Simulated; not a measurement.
# Ti: relaxing cell and atoms and phonons

The task, for Ti: 2 runs in a chain (relaxing cell and atoms and phonons).

Method: DFT PBEsol, scalar-relativistic, plane waves, PAW.

**The experiment to reproduce.**

From “Impact of oxygen ordering on titanium lattice parameters”, 2024, arxiv:2402.07147, for a bulk crystal of Ti at 298 K: lattice constant a 2.9536 ± 0.0001 Å; lattice constant c 4.685 ± 0.0001 Å.

How close the calculation comes is told below.

### 1 Starting point

Symmetry: P6_3/mmc, No. 194, hexagonal system. Conventional cell: a = 2.950 Å, b = 2.950 Å, c = 4.680 Å, α = 90.00°, β = 90.00°, γ = 120.00°. Ti (site symmetry -6m2) is surrounded by 12 Ti at 2.89 to 2.95 Å.

As a file:

```
Ti
1.0
     2.95000    0.00000    0.00000
    -1.47500    2.55477    0.00000
     0.00000    0.00000    4.68000
Ti
2
Direct
  0.33333 0.66667 0.25000
  0.66667 0.33333 0.75000
```

### 2 Relaxing cell and atoms: Ti, no spin

File input.yaml:

```yaml
crystal:
  lattice:
    - [2.95, 0.0, 0.0]
    - [-1.475, 2.5547749412, 0.0]
    - [0.0, 0.0, 4.68]
  atoms:
    - { symbol: Ti, position: [0.3333333333, 0.6666666667, 0.25] }
    - { symbol: Ti, position: [0.6666666667, 0.3333333333, 0.75] }
scf:
  occupations: { method: gaussian, width: 0.1 }
output:
  forces: true
  stress: true
  eigenvalues: true
hamiltonian:
  xc: pbesol
kpoints:
  mp_grid: { grid: [16, 16, 10] }
relax:
  f_tol: 0.005
  max_steps: 60
  cell: { stress_tol: 0.02 }
```

The run is started by

```console
> dft run input.yaml --threads 4 --pin off --max-ram 8192MiB --backend cpu --events-out ev --progress --plain --runs-dir out
```

Standard output:

```text
Warning: RAYON_NUM_THREADS=4 ignored (pool sized by the plan → 4); use --threads N
Engine: dft, x86_64-unknown-linux-gnu
Pseudopotentials: kind: paw
Pseudopotential: Ti, paw, valence charge 12, recommended cutoff 420 eV (normal), Ti.paw
Functional definition: PBEsol
  exchange = pbesol_x
  correlation = pbesol_c
Crystal: 2 atoms, lattice volume = 35.271 Å³
Basis set: ecut = 420 eV, 687 PW (Γ), exchange–correlation on 40×40×64 points (8 copies of the dense FFT grid, shifted against one another)
Bands: 16, of which v1, the nominal top of the filled ones, is band 12 counted from 1 (11 counted from 0)
Symmetry: 24 space group operations
Space group: P63/mmc (ITA 194), of the structure as read, at distance tolerance 3.3e-5 Å
k-points: 180 of 2560
Non-local potential: Ti, projectors of the file, l = 0: 3, l = 1: 2, l = 2: 3, l = 3: 1
PAW form: soft (Blöchl's): semilocal exchange-correlation on the pseudo side does not see the compensation charge
PAW frozen core: Ti, regenerated for the run's functional, and the local potential with it (the file was generated under x = pbe(κ = 0.804, μ = 0.2195149727645171), c = pbe(β = 0.06672455060314922))
PAW one-centre angular grid: Ti, 590 points (default); XC on 64 Gauss nodes
Initial density: superposition of atomic densities (neutral atoms: chi_scale 0, normalization atom), corrected by the library's trained network
Initial wavefunctions: pseudopotential atomic-orbital guess
Functional: x = pbesol(κ = 0.804, μ = 0.12345679012345678), c = pbesol(β = 0.046)
SCF iter   1: F=—  HF=-4947.769953 eV  |F-HF|=—  |Δ(HF+E_count)|=         —  Δρ=8.31e-3  dr2=1.86e-2  ethr=1.77e-3  ⟨swp⟩=3.6  Hψ=11551  notcnv=0
preconditioner: auto → none  [metal: Δε(μ)=0.012 eV  Ē_g=2.827 eV  σ=0.100 eV  W_gap=0.07  n_scr=8 (ndim 8)  ℏωp=17.7 eV  f_vac=0.000  D(μ)=2.05/eV (n_scr^D=22)  sad-step TF]
SCF iter   2: F=—  HF=-4947.764612 eV  |F-HF|=—  |Δ(HF+E_count)|=   5.34e-3  Δρ=3.65e-3  dr2=3.74e-3  ethr=7.74e-5  ⟨swp⟩=2.2  Hψ=5161  notcnv=0  defer=10
SCF iter   3: F=—  HF=-4947.763602 eV  |F-HF|=—  |Δ(HF+E_count)|=   1.01e-3  Δρ=3.30e-4  dr2=1.16e-5  ethr=1.56e-5  ⟨swp⟩=3.0  Hψ=5158  notcnv=0  defer=10
SCF iter   4: F=—  HF=-4947.763597 eV  |F-HF|=—  |Δ(HF+E_count)|=   4.97e-6  Δρ=3.88e-5  dr2=1.52e-7  ethr=4.83e-8  ⟨swp⟩=2.0  Hψ=4783  notcnv=0  defer=10
iter 5 did not close the SCF: its close was put off for the readings that it lacked (scf_convergence_deferred on its scf_iter line)
SCF iter   5: F=-4947.763597 eV  HF=-4947.763597 eV  |F-HF|=7.32e-9  |Δ(HF+E_count)|=   2.51e-7  Δρ=5.61e-6  dr2=9.01e-9  ethr=6.32e-10  ⟨swp⟩=2.1  Hψ=3715  notcnv=0  defer=10
SCF iter   6: F=-4947.763597 eV  HF=-4947.763597 eV  |F-HF|=2.07e-10  |Δ(HF+E_count)|=   2.82e-9  Δρ=1.08e-6  dr2=2.54e-10  ethr=3.76e-11  ⟨swp⟩=1.7  Hψ=9022  notcnv=0
SCF 1 converged in 6 iterations: F = -4947.763597 eV  dr2 = 2.54e-10
relax step   1: F+E_penalty+E_count = -4947.76359742 eV  Δ(F+E_penalty+E_count) = +0.000e0 eV  max|allowed force component| = 5.407e-17 eV/Å  Δτ_max = 0.0000 Å  P = -5.769 GPa  Ω = 35.271 Å³  (6 SCF iters, dr2 threshold 1.00e-7 eV, accepted)
Crystal: 2 atoms, lattice volume = 31.258 Å³
Basis set: ecut = 420 eV, 615 PW (Γ), exchange–correlation on 40×40×64 points (8 copies of the dense FFT grid, shifted against one another)
Initial density: handed on by an earlier stage of this run
Initial wavefunctions: those handed on with the density
iter 1 solved again at ethr=2.43e-5 eV; its pass at ethr=3.10e-3 eV (dr2=5.82e-3 eV) is discarded
SCF iter   1: F=—  HF=-4947.739232 eV  |F-HF|=—  |Δ(HF+E_count)|=         —  Δρ=4.49e-3  dr2=6.01e-3  ethr=2.43e-5  ⟨swp⟩=1.0  Hψ=19078  notcnv=0
preconditioner: auto → none  [metal: Δε(μ)=0.023 eV  Ē_g=3.113 eV  σ=0.100 eV  W_gap=0.13  n_scr=8 (ndim 8)  ℏωp=18.8 eV  f_vac=0.000  D(μ)=1.79/eV (n_scr^D=22)]
SCF iter   2: F=—  HF=-4947.738950 eV  |F-HF|=—  |Δ(HF+E_count)|=   2.81e-4  Δρ=1.53e-3  dr2=3.04e-4  ethr=2.43e-5  ⟨swp⟩=2.3  Hψ=4024  notcnv=0
SCF iter   3: F=—  HF=-4947.739460 eV  |F-HF|=—  |Δ(HF+E_count)|=   5.09e-4  Δρ=4.41e-4  dr2=2.29e-5  ethr=1.27e-6  ⟨swp⟩=2.1  Hψ=3592  notcnv=0
SCF iter   4: F=—  HF=-4947.739510 eV  |F-HF|=—  |Δ(HF+E_count)|=   5.01e-5  Δρ=4.70e-5  dr2=5.92e-7  ethr=9.55e-8  ⟨swp⟩=2.7  Hψ=4468  notcnv=0
iter 5 did not close the SCF: its close was put off for the readings that it lacked (scf_convergence_deferred on its scf_iter line)
SCF iter   5: F=-4947.739510 eV  HF=-4947.739510 eV  |F-HF|=6.18e-9  |Δ(HF+E_count)|=   4.80e-8  Δρ=6.56e-6  dr2=8.06e-9  ethr=2.47e-9  ⟨swp⟩=2.0  Hψ=3515  notcnv=0
SCF iter   6: F=-4947.739510 eV  HF=-4947.739510 eV  |F-HF|=1.46e-11  |Δ(HF+E_count)|=   3.33e-9  Δρ=5.29e-7  dr2=2.06e-11  ethr=3.36e-11  ⟨swp⟩=1.2  Hψ=8777  notcnv=0
SCF 2 converged in 6 iterations: F = -4947.739510 eV  dr2 = 2.06e-11
relax step   2: F+E_penalty+E_count = -4947.73950989 eV  Δ(F+E_penalty+E_count) = +2.409e-2 eV  max|allowed force component| = 2.313e-16 eV/Å  Δτ_max = 0.0000 Å  P = +9.030 GPa  Ω = 31.258 Å³  energy of the carried Pulay correction = +2.426e-4 eV  (6 SCF iters, dr2 threshold 2.00e-7 eV, rejected (line search))
Crystal: 2 atoms, lattice volume = 33.592 Å³
Basis set: ecut = 420 eV, 639 PW (Γ), exchange–correlation on 40×40×64 points (8 copies of the dense FFT grid, shifted against one another)
iter 1 solved again at ethr=8.84e-6 eV; its pass at ethr=3.10e-3 eV (dr2=2.12e-3 eV) is discarded
SCF iter   1: F=—  HF=-4947.797605 eV  |F-HF|=—  |Δ(HF+E_count)|=         —  Δρ=2.58e-3  dr2=2.20e-3  ethr=8.84e-6  ⟨swp⟩=1.0  Hψ=19032  notcnv=0
preconditioner: auto → none  [metal: Δε(μ)=0.016 eV  Ē_g=2.896 eV  σ=0.100 eV  W_gap=0.09  n_scr=8 (ndim 8)  ℏωp=18.1 eV  f_vac=0.000  D(μ)=2.03/eV (n_scr^D=22)]
SCF iter   2: F=—  HF=-4947.797602 eV  |F-HF|=—  |Δ(HF+E_count)|=   2.80e-6  Δρ=9.33e-4  dr2=1.21e-4  ethr=8.84e-6  ⟨swp⟩=2.1  Hψ=3725  notcnv=0
SCF iter   3: F=—  HF=-4947.797807 eV  |F-HF|=—  |Δ(HF+E_count)|=   2.05e-4  Δρ=2.62e-4  dr2=9.27e-6  ethr=5.03e-7  ⟨swp⟩=2.3  Hψ=3919  notcnv=0
SCF iter   4: F=—  HF=-4947.797812 eV  |F-HF|=—  |Δ(HF+E_count)|=   5.08e-6  Δρ=2.97e-5  dr2=2.57e-7  ethr=3.86e-8  ⟨swp⟩=2.3  Hψ=3999  notcnv=0
SCF iter   5: F=—  HF=-4947.797812 eV  |F-HF|=—  |Δ(HF+E_count)|=   1.00e-7  Δρ=4.28e-6  dr2=3.78e-9  ethr=1.07e-9  ⟨swp⟩=2.0  Hψ=3489  notcnv=0
SCF iter   6: F=—  HF=-4947.797812 eV  |F-HF|=—  |Δ(HF+E_count)|=   1.55e-9  Δρ=3.46e-7  dr2=1.09e-11  ethr=1.57e-11  ⟨swp⟩=2.4  Hψ=5045  notcnv=0
SCF iter   7: F=-4947.797812 eV  HF=-4947.797812 eV  |F-HF|=0.00e0  |Δ(HF+E_count)|=  9.09e-12  Δρ=5.45e-8  dr2=3.60e-13  ethr=1.00e-12  ⟨swp⟩=4.2  Hψ=10355  notcnv=0
SCF 3 converged in 7 iterations: F = -4947.797812 eV  dr2 = 3.60e-13
relax step   3: F+E_penalty+E_count = -4947.79781191 eV  Δ(F+E_penalty+E_count) = -3.421e-2 eV  max|allowed force component| = 4.163e-16 eV/Å  Δτ_max = 0.0000 Å  P = -0.530 GPa  Ω = 33.592 Å³  energy of the carried Pulay correction = +9.813e-5 eV  (7 SCF iters, accepted)
Crystal: 2 atoms, lattice volume = 33.431 Å³
Basis set: ecut = 420 eV, 627 PW (Γ), exchange–correlation on 40×40×64 points (8 copies of the dense FFT grid, shifted against one another)
iter 1 solved again at ethr=3.53e-8 eV; its pass at ethr=3.10e-3 eV (dr2=8.48e-6 eV) is discarded
SCF iter   1: F=—  HF=-4947.798132 eV  |F-HF|=—  |Δ(HF+E_count)|=         —  Δρ=1.96e-4  dr2=1.28e-5  ethr=3.53e-8  ⟨swp⟩=2.1  Hψ=18883  notcnv=0
preconditioner: auto → none  [metal: Δε(μ)=0.008 eV  Ē_g=2.923 eV  σ=0.100 eV  W_gap=0.04  n_scr=8 (ndim 8)  ℏωp=18.2 eV  f_vac=0.000  D(μ)=2.00/eV (n_scr^D=22)]
SCF iter   2: F=—  HF=-4947.798102 eV  |F-HF|=—  |Δ(HF+E_count)|=   2.94e-5  Δρ=6.69e-5  dr2=6.47e-7  ethr=3.53e-8  ⟨swp⟩=3.0  Hψ=5294  notcnv=0
iter 3 did not close the SCF: its close was put off for the readings that it lacked (scf_convergence_deferred on its scf_iter line)
SCF iter   3: F=-4947.798103 eV  HF=-4947.798103 eV  |F-HF|=1.36e-7  |Δ(HF+E_count)|=   7.23e-7  Δρ=1.98e-5  dr2=5.59e-8  ethr=2.70e-9  ⟨swp⟩=2.2  Hψ=3764  notcnv=0
iter 4 did not close the SCF: its close was put off for the readings that it lacked (scf_convergence_deferred on its scf_iter line)
SCF iter   4: F=-4947.798103 eV  HF=-4947.798103 eV  |F-HF|=5.37e-11  |Δ(HF+E_count)|=   1.47e-7  Δρ=2.32e-6  dr2=1.59e-9  ethr=2.33e-10  ⟨swp⟩=2.0  Hψ=3605  notcnv=0
iter 5 did not close the SCF: its close was put off for the readings that it lacked (scf_convergence_deferred on its scf_iter line)
SCF iter   5: F=-4947.798103 eV  HF=-4947.798103 eV  |F-HF|=8.19e-12  |Δ(HF+E_count)|=  2.20e-10  Δρ=2.30e-7  dr2=9.91e-12  ethr=6.64e-12  ⟨swp⟩=2.0  Hψ=3527  notcnv=0
SCF iter   6: F=-4947.798103 eV  HF=-4947.798103 eV  |F-HF|=9.09e-13  |Δ(HF+E_count)|=  7.28e-12  Δρ=2.21e-8  dr2=3.99e-14  ethr=1.00e-12  ⟨swp⟩=1.1  Hψ=6584  notcnv=0
SCF 4 converged in 6 iterations: F = -4947.798103 eV  dr2 = 3.99e-14
relax step   4: F+E_penalty+E_count = -4947.79810308 eV  Δ(F+E_penalty+E_count) = -2.912e-4 eV  max|allowed force component| = 6.939e-16 eV/Å  Δτ_max = 0.0000 Å  P = +0.042 GPa  Ω = 33.431 Å³  energy of the carried Pulay correction = +1.079e-4 eV  (6 SCF iters, dr2 threshold 2.00e-7 eV, accepted)
Crystal: 2 atoms, lattice volume = 33.441 Å³
iter 1 solved again at ethr=1.78e-10 eV; its pass at ethr=3.10e-3 eV (dr2=4.26e-8 eV) is discarded
SCF iter   1: F=—  HF=-4947.798137 eV  |F-HF|=—  |Δ(HF+E_count)|=         —  Δρ=2.03e-5  dr2=6.75e-8  ethr=1.78e-10  ⟨swp⟩=3.4  Hψ=20259  notcnv=0
preconditioner: auto → none  [metal: Δε(μ)=0.010 eV  Ē_g=2.922 eV  σ=0.100 eV  W_gap=0.06  n_scr=8 (ndim 8)  ℏωp=18.2 eV  f_vac=0.000  D(μ)=2.00/eV (n_scr^D=22)]
iter 2 did not close the SCF: its close was put off for the readings that it lacked (scf_convergence_deferred on its scf_iter line)
SCF iter   2: F=-4947.798109 eV  HF=-4947.798109 eV  |F-HF|=4.73e-9  |Δ(HF+E_count)|=   2.82e-5  Δρ=9.45e-6  dr2=7.95e-9  ethr=1.78e-10  ⟨swp⟩=2.3  Hψ=3970  notcnv=0
iter 3 did not close the SCF: its close was put off for the readings that it lacked (scf_convergence_deferred on its scf_iter line)
SCF iter   3: F=-4947.798109 eV  HF=-4947.798109 eV  |F-HF|=1.58e-10  |Δ(HF+E_count)|=   4.99e-9  Δρ=2.09e-6  dr2=4.33e-10  ethr=3.31e-11  ⟨swp⟩=2.3  Hψ=4198  notcnv=0
iter 4 did not close the SCF: its close was put off for the readings that it lacked (scf_convergence_deferred on its scf_iter line)
SCF iter   4: F=-4947.798109 eV  HF=-4947.798109 eV  |F-HF|=2.73e-12  |Δ(HF+E_count)|=  3.20e-10  Δρ=2.58e-7  dr2=1.08e-11  ethr=1.80e-12  ⟨swp⟩=2.9  Hψ=5184  notcnv=0
iter 5 did not close the SCF: its close was put off for the readings that it lacked (scf_convergence_deferred on its scf_iter line)
SCF iter   5: F=-4947.798109 eV  HF=-4947.798109 eV  |F-HF|=2.73e-12  |Δ(HF+E_count)|=  5.46e-12  Δρ=3.31e-8  dr2=2.58e-13  ethr=1.00e-12  ⟨swp⟩=1.0  Hψ=2880  notcnv=0
SCF iter   6: F=-4947.798109 eV  HF=-4947.798109 eV  |F-HF|=9.09e-13  |Δ(HF+E_count)|=  9.09e-13  Δρ=3.66e-9  dr2=3.05e-15  ethr=1.00e-12  ⟨swp⟩=1.0  Hψ=6491  notcnv=0
SCF 5 converged in 6 iterations: F = -4947.798109 eV  dr2 = 3.05e-15
relax step   5: F+E_penalty+E_count = -4947.79810864 eV  Δ(F+E_penalty+E_count) = -5.565e-6 eV  max|allowed force component| = 5.551e-17 eV/Å  Δτ_max = 0.0000 Å  P = +0.008 GPa  Ω = 33.441 Å³  energy of the carried Pulay correction = +1.073e-4 eV  (6 SCF iters, dr2 threshold 1.35e-8 eV, accepted)
Crystal: 2 atoms, lattice volume = 33.443 Å³
iter 1 solved again at ethr=6.35e-11 eV; its pass at ethr=3.10e-3 eV (dr2=1.53e-8 eV) is discarded
SCF iter   1: F=—  HF=-4947.798138 eV  |F-HF|=—  |Δ(HF+E_count)|=         —  Δρ=1.24e-5  dr2=1.82e-8  ethr=6.35e-11  ⟨swp⟩=3.6  Hψ=20777  notcnv=0
SCF iter   2: F=—  HF=-4947.798110 eV  |F-HF|=—  |Δ(HF+E_count)|=   2.84e-5  Δρ=6.16e-6  dr2=3.32e-9  ethr=6.35e-11  ⟨swp⟩=2.0  Hψ=3565  notcnv=0
iter 3 did not close the SCF: its close was put off for the readings that it lacked (scf_convergence_deferred on its scf_iter line)
SCF iter   3: F=-4947.798110 eV  HF=-4947.798110 eV  |F-HF|=7.28e-11  |Δ(HF+E_count)|=   1.04e-9  Δρ=7.62e-7  dr2=1.10e-10  ethr=1.38e-11  ⟨swp⟩=2.3  Hψ=3509  notcnv=0
iter 4 did not close the SCF: its close was put off for the readings that it lacked (scf_convergence_deferred on its scf_iter line)
SCF iter   4: F=-4947.798110 eV  HF=-4947.798110 eV  |F-HF|=9.09e-13  |Δ(HF+E_count)|=  1.55e-11  Δρ=1.73e-7  dr2=3.54e-12  ethr=1.00e-12  ⟨swp⟩=2.3  Hψ=3937  notcnv=0
iter 5 did not close the SCF: its close was put off for the readings that it lacked (scf_convergence_deferred on its scf_iter line)
SCF iter   5: F=-4947.798110 eV  HF=-4947.798110 eV  |F-HF|=9.09e-13  |Δ(HF+E_count)|=    0.00e0  Δρ=3.13e-8  dr2=1.12e-13  ethr=1.00e-12  ⟨swp⟩=1.0  Hψ=2880  notcnv=0
iter 6 did not close the SCF: its close was put off for the readings that it lacked (scf_convergence_deferred on its scf_iter line)
SCF iter   6: F=-4947.798110 eV  HF=-4947.798110 eV  |F-HF|=0.00e0  |Δ(HF+E_count)|=  9.09e-13  Δρ=4.49e-9  dr2=3.15e-15  ethr=1.00e-12  ⟨swp⟩=1.0  Hψ=2880  notcnv=0
SCF iter   7: F=-4947.798110 eV  HF=-4947.798110 eV  |F-HF|=0.00e0  |Δ(HF+E_count)|=    0.00e0  Δρ=5.05e-10  dr2=3.03e-17  ethr=1.00e-12  ⟨swp⟩=1.0  Hψ=6484  notcnv=0
SCF 6 converged in 7 iterations: F = -4947.798110 eV  dr2 = 3.03e-17
relax step   6: F+E_penalty+E_count = -4947.79810957 eV  Δ(F+E_penalty+E_count) = -9.338e-7 eV  max|allowed force component| = 3.146e-16 eV/Å  Δτ_max = 0.0000 Å  P = -0.000 GPa  Ω = 33.443 Å³  energy of the carried Pulay correction = +1.072e-4 eV  (7 SCF iters, accepted)
Initial wavefunctions: pseudopotential atomic-orbital guess (no wavefunctions were taken with the density)
iter 1 solved again at ethr=8.02e-10 eV; its pass at ethr=3.10e-3 eV (dr2=1.93e-7 eV) is discarded
SCF iter   1: F=—  HF=-4947.798029 eV  |F-HF|=—  |Δ(HF+E_count)|=         —  Δρ=3.35e-5  dr2=4.94e-8  ethr=8.02e-10  ⟨swp⟩=3.0  Hψ=20166  notcnv=0
SCF iter   2: F=—  HF=-4947.798001 eV  |F-HF|=—  |Δ(HF+E_count)|=   2.83e-5  Δρ=1.63e-5  dr2=1.12e-8  ethr=2.06e-10  ⟨swp⟩=2.3  Hψ=4925  notcnv=0
SCF iter   3: F=—  HF=-4947.798001 eV  |F-HF|=—  |Δ(HF+E_count)|=   7.40e-9  Δρ=2.25e-6  dr2=7.92e-10  ethr=4.67e-11  ⟨swp⟩=2.1  Hψ=3638  notcnv=0
SCF iter   4: F=—  HF=-4947.798001 eV  |F-HF|=—  |Δ(HF+E_count)|=  1.27e-11  Δρ=5.16e-7  dr2=2.65e-11  ethr=3.30e-12  ⟨swp⟩=2.9  Hψ=5058  notcnv=0
iter 5 did not close the SCF: its close was put off for the readings that it lacked (scf_convergence_deferred on its scf_iter line)
SCF iter   5: F=-4947.798001 eV  HF=-4947.798001 eV  |F-HF|=1.82e-12  |Δ(HF+E_count)|=  1.64e-11  Δρ=2.93e-8  dr2=1.95e-13  ethr=1.00e-12  ⟨swp⟩=1.0  Hψ=2880  notcnv=0
SCF iter   6: F=-4947.798001 eV  HF=-4947.798001 eV  |F-HF|=0.00e0  |Δ(HF+E_count)|=  9.09e-13  Δρ=7.11e-9  dr2=4.83e-15  ethr=1.00e-12  ⟨swp⟩=2.2  Hψ=8696  notcnv=0
SCF 7 converged in 6 iterations: F = -4947.798001 eV  dr2 = 4.83e-15
relax step   7: F+E_penalty+E_count = -4947.79800071 eV  Δ(F+E_penalty+E_count) = +1.089e-4 eV  max|allowed force component| = 3.331e-16 eV/Å  Δτ_max = 0.0000 Å  P = +0.003 GPa  Ω = 33.443 Å³  stress off target by 3.47e-3 GPa  SCF on the basis re-selected at this cell (its energy is not comparable with the rows above)  (6 SCF iters)
basis re-selected at this cell: Δ(F+E_penalty+E_count) = +1.089e-4 eV, ΔP = +0.003 GPa vs the last step (what re-selecting the basis moved, of the pressure what is left beyond the Pulay correction that the steps carried, after the strain that the cell walked since its last selection, with what the two solves' SCF thresholds leave and, on support functions, any second-order correction that the steps lacked; it is no measure of the basis error at this ecutwfc). This SCF's stress stands 3.47e-3 GPa from its target on what of the cell is left free (relax.cell.stress_tol is 2.00e-2 GPa) and its largest allowed force component is 3.33e-16 eV/Å (relax.f_tol is 5.00e-3 eV/Å): within both
SCF converged after 6 iterations
Free energy (F): -4947.798001 eV
Harris-Foulkes:  -4947.798001 eV  (|F-HF|=0.00e0)
Internal energy: -4947.788022 eV  (E = F + TS)
E sigma→0 (E₀):  -4947.793011 eV
Entropy (-TS):   -0.009979 eV (-4.989 meV/atom)
Fermi energy:    13.869783 eV
--- Per-component energies (eV) ---
  E_band       = -300.058713
  E_kinetic    = 546.127789
  E_local      = -1584.714501  (includes V_loc(G=0)·N_el)
  E_nonlocal   = 18.778874
  E_hartree    = 652.324862
  E_xc         = -193.885117
  E_vxc        = -243.654309  (∫ρ·V_xc dr)
  E_paw        = -2045.118059  (= ΣΔE_a)
  E_vpaw       = -341.246503  (= ΣTr[D̂ρ^β])
  E_aug_tail   = 0.000211  (compensation charges beyond the density's cutoff)
  E_ewald      = -2341.580850
  E_core_change = 0.278769  (= ΣΔE_core)
  E_smearing   = -0.009979  (= −TS)
  E_closure    = 0.000000  (closes the sum)
  Σ components = -4947.798001   (vs F -4947.798001, Δ=0.00e0)
--- Forces (eV/Å), atoms counted from 1 ---
  atom   1  Ti    -0.00000000    -0.00000000    -0.00000000
  atom   2  Ti    -0.00000000     0.00000000     0.00000000
  max |Σ_I F_I| component: 1.11e-16 eV/Å
--- Stress (GPa, compression-positive) ---
        0.003471       0.000000       0.000000
        0.000000       0.003471       0.000000
        0.000000       0.000000       0.003220
  P = ⅓ Tr σ = 0.0034 GPa (0.034 kbar)
--- Band table (eV; the first three rows and the last of 180) ---
  k-point 0: bands = ["-42.6582", "-42.4928", "-19.4199", "-18.6842", "-18.6842", "-18.6000", "-18.5678", "-18.5678", "7.5873", "11.0772", "14.6558", "14.6558", "14.7549", "14.7991", "15.1911", "15.1911"]
  k-point 1: bands = ["-42.6543", "-42.4969", "-19.4007", "-18.6814", "-18.6814", "-18.6210", "-18.5707", "-18.5707", "7.6753", "11.0421", "14.5966", "14.6092", "14.6092", "14.7490", "15.1403", "15.1403"]
  k-point 2: bands = ["-42.6427", "-42.5088", "-19.3448", "-18.6817", "-18.6731", "-18.6731", "-18.5790", "-18.5790", "7.9342", "10.9058", "14.2484", "14.5260", "14.5260", "14.6069", "15.0087", "15.0087"]
  k-point 179: bands = ["-42.4800", "-42.4800", "-19.2107", "-19.2107", "-18.9865", "-18.9865", "-18.7106", "-18.7106", "12.3878", "12.3878", "12.8909", "12.8909", "13.6595", "13.6595", "15.6049", "15.6049"]
--- Relaxed structure (6 steps of the walk, 5 accepted, 1 SCFs on fresh bases) ---
  F+E_penalty+E_count = -4947.79800071 eV   max|allowed force component| = 3.331e-16 eV/Å   (the final SCF, on the basis selected at the relaxed cell)
  cell:  # Å, volume = 33.4433 Å³
    - [2.901508621448013, 1.445947325114867e-34, 4.331074671170897e-35]
    - [-1.4507543107240064, 2.5127801754735453, -1.7162884113177087e-18]
    - [6.870993037605884e-35, -3.144006791162009e-18, 4.587016521740341]
  atoms:
    - { symbol: Ti, position: [0.3333333333333333, 0.6666666666666666, 0.25] }
    - { symbol: Ti, position: [0.6666666666666666, 0.3333333333333333, 0.75] }
```

Run time: 13 s. Hardware: 4 threads of Intel Xeon Platinum 8175M at 2.50GHz (Skylake/Cascade Lake), shared host; peak memory 0.48 GiB.

The steps of the relaxation:

```csv
step,E - E(step 1) (eV/cell),largest force component (eV/Å),pressure (GPa),volume (Å³)
1,0.0000,0.0000,-5.77,35.27
2,0.0241,0.0000,9.03,31.26
3,-0.0342,0.0000,-0.53,33.59
4,-0.0345,0.0000,0.04,33.43
5,-0.0345,0.0000,0.01,33.44
6,-0.0345,0.0000,0.00,33.44
7,-0.0344,0.0000,0.00,33.44
```

Step 1 is the start. Step 7 repeats the geometry before it on a plane-wave basis chosen anew for that cell, so its energy need not be comparable with the rows above. Step 2 was tried and not accepted.

|  | before | after | change |
| --- | --- | --- | --- |
| a (Å) | 2.950 | 2.902 | -1.6 % |
| b (Å) | 2.950 | 2.902 | -1.6 % |
| c (Å) | 4.680 | 4.587 | -2.0 % |
| volume (Å³/atom) | 17.64 | 16.72 | -5.2 % |
| shortest distance (Å) | 2.894 | 2.840 | -1.9 % |
| space group (0.01 Å) | P6_3/mmc | P6_3/mmc | same |

The run keeps the 24 symmetry operations of the start, so it could not have lowered the symmetry.

(Continued in part 2 of 2.)
